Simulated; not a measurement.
# SrYSi4N7: relaxation and properties

This session takes SrYSi4N7 and sets out to relax cell and atoms.

Method: DFT PBE, scalar-relativistic, plane waves, PAW.

**Measured values to compare with.**

“Lu-atom-ordered oxonitridoaluminosilicate Ba0.9Ce0.1LuAl0.2Si3.8N6.9O0.1”, 2020, pmc:7643228 quotes, for a powder of SrYSi4N7: lattice constant a 6.016 ± 0.0001 Å; lattice constant c 9.7894 ± 0.0001 Å.

The runs below are set against these values where they give the same quantity.

## Step 1: The system as given

Symmetry: P6_3mc, No. 186, hexagonal system. Conventional cell: a = 5.997 Å, b = 5.997 Å, c = 9.659 Å, α = 90.00°, β = 90.00°, γ = 120.00°. Sr (site symmetry 3m) has 12 N at 2.89 to 3.07 Å as nearest neighbours. Y (site symmetry 3m) is surrounded by 6 N at 2.29 to 2.30 Å. Around Si (site symmetry m) lie 4 N at 1.69 to 1.94 Å. Si (site symmetry 3m) has 4 N at 1.68 to 1.83 Å as nearest neighbours. Around N (site symmetry m) lie 2 Si at 1.70 Å and 1 Y at 2.30 Å. N (site symmetry 3m) is surrounded by 4 Si at 1.83 to 1.94 Å. Around N (site symmetry m) lie 2 Si at 1.68 to 1.69 Å and 1 Y at 2.29 Å.

Structure file:

```
CELL_PARAMETERS angstrom
5.99700 0.00000 0.00000
-2.99850 5.19355 0.00000
0.00000 0.00000 9.65900
ATOMIC_POSITIONS crystal
Sr 0.33333 0.66667 0.36820
Sr 0.66667 0.33333 0.86820
Y 0.33333 0.66667 0.73770
Y 0.66667 0.33333 0.23770
Si 0.17350 0.34700 0.04690
Si 0.82650 0.17350 0.54690
Si 0.65300 0.82650 0.04690
Si 0.82650 0.65300 0.54690
Si 0.17350 0.82650 0.04690
Si 0.34700 0.17350 0.54690
Si 0.00000 0.00000 0.31220
Si 0.00000 0.00000 0.81220
N 0.02540 0.51270 0.09740
N 0.51270 0.02540 0.59740
N 0.48730 0.51270 0.09740
N 0.97460 0.48730 0.59740
N 0.48730 0.97460 0.09740
N 0.51270 0.48730 0.59740
N 0.00000 0.00000 0.12250
N 0.00000 0.00000 0.62250
N 0.84820 0.69640 0.37310
N 0.15180 0.84820 0.87310
N 0.30360 0.15180 0.37310
N 0.15180 0.30360 0.87310
N 0.84820 0.15180 0.37310
N 0.69640 0.84820 0.87310
```

Source of the structure: the Crystallography Open Database.

## Step 2: Probe: one point at the start

input.yaml reads:

```yaml
crystal:
  lattice:
    - [5.997, 0.0, 0.0]
    - [-2.9985, 5.1935543465, 0.0]
    - [0.0, 0.0, 9.659]
  atoms:
    - { symbol: Sr, position: [0.3333333333, 0.6666666667, 0.3682] }
    - { symbol: Sr, position: [0.6666666667, 0.3333333333, 0.8682] }
    - { symbol: "Y", position: [0.3333333333, 0.6666666667, 0.7377] }
    - { symbol: "Y", position: [0.6666666667, 0.3333333333, 0.2377] }
    - { symbol: Si, position: [0.1735, 0.347, 0.0469] }
    - { symbol: Si, position: [0.8265, 0.1735, 0.5469] }
    - { symbol: Si, position: [0.653, 0.8265, 0.0469] }
    - { symbol: Si, position: [0.8265, 0.653, 0.5469] }
    - { symbol: Si, position: [0.1735, 0.8265, 0.0469] }
    - { symbol: Si, position: [0.347, 0.1735, 0.5469] }
    - { symbol: Si, position: [0.0, 0.0, 0.3122] }
    - { symbol: Si, position: [0.0, 0.0, 0.8122] }
    - { symbol: "N", position: [0.0254, 0.5127, 0.0974] }
    - { symbol: "N", position: [0.5127, 0.0254, 0.5974] }
    - { symbol: "N", position: [0.4873, 0.5127, 0.0974] }
    - { symbol: "N", position: [0.9746, 0.4873, 0.5974] }
    - { symbol: "N", position: [0.4873, 0.9746, 0.0974] }
    - { symbol: "N", position: [0.5127, 0.4873, 0.5974] }
    - { symbol: "N", position: [0.0, 0.0, 0.1225] }
    - { symbol: "N", position: [0.0, 0.0, 0.6225] }
    - { symbol: "N", position: [0.8482, 0.6964, 0.3731] }
    - { symbol: "N", position: [0.1518, 0.8482, 0.8731] }
    - { symbol: "N", position: [0.3036, 0.1518, 0.3731] }
    - { symbol: "N", position: [0.1518, 0.3036, 0.8731] }
    - { symbol: "N", position: [0.8482, 0.1518, 0.3731] }
    - { symbol: "N", position: [0.6964, 0.8482, 0.8731] }
basis:
  ecutwfc: 420
kpoints:
  mp_grid: { grid: [6, 6, 2] }
hamiltonian:
  xc: pbe
scf:
  occupations: { method: gaussian, width: 0.1 }
output:
  forces: true
  stress: true
  eigenvalues: true
```

Launch:

```console
$ dft run input.yaml --threads 8 --pin off --max-ram 22528MiB --backend cpu --events-out ev --progress --plain --runs-dir out
```

Log (excerpt; [...] marks lines left out):

```text
Warning: RAYON_NUM_THREADS=8 ignored (pool sized by the plan → 8); use --threads N
[...]
Pseudopotentials: kind: paw
Pseudopotential: Sr, paw, valence charge 10, recommended cutoff 420 eV (normal), Sr.paw
Pseudopotential: Y, paw, valence charge 11, recommended cutoff 420 eV (normal), Y.paw
Pseudopotential: Si, paw, valence charge 4, recommended cutoff 420 eV (normal), Si.paw
Pseudopotential: N, paw, valence charge 5, recommended cutoff 420 eV (normal), N.paw
Functional definition: PBE
[...]
Crystal: 26 atoms, lattice volume = 300.837 Å³
Basis set: ecut = 420 eV, 5823 PW (Γ), exchange–correlation on 90×90×144 points (8 copies of the dense FFT grid, shifted against one another)
[...]
E sigma→0 (E₀):  -25280.123587 eV
Fermi energy:    11.501433 eV
[...]
--- Forces (eV/Å), atoms counted from 1 ---
  atom   1  Sr     0.00000000    -0.00000000    -0.09285610
  atom   2  Sr     0.00000000     0.00000000    -0.09285610
  atom   3  Y      0.00000000    -0.00000000    -0.05830950
  atom   4  Y      0.00000000    -0.00000000    -0.05830950
  atom   5  Si     0.00000000    -0.17375624    -0.01812853
  atom   6  Si     0.15047732    -0.08687812    -0.01812853
  atom   7  Si     0.15047732     0.08687812    -0.01812853
  atom   8  Si     0.00000000     0.17375624    -0.01812853
[...]
--- Stress (GPa, compression-positive) ---
        8.122702      -0.000000      -0.000000
        0.000000       8.122702       0.000000
       -0.000000       0.000000      10.903720
  P = ⅓ Tr σ = 9.0497 GPa (90.497 kbar)
--- Band table (eV; the first three rows and the last of 14) ---
[...]
```

Wall time 3.2 s (8 threads of Intel Xeon Platinum 8488C (Sapphire Rapids), shared host); peak memory 1.5 GiB.

Read-out: pressure 9.0 GPa, largest force 0.80 eV/Å, gap on this mesh 2.98 eV. Stress or forces are large, so a loose relaxation on a coarse mesh comes first.

(Continued in part 2 of 3.)
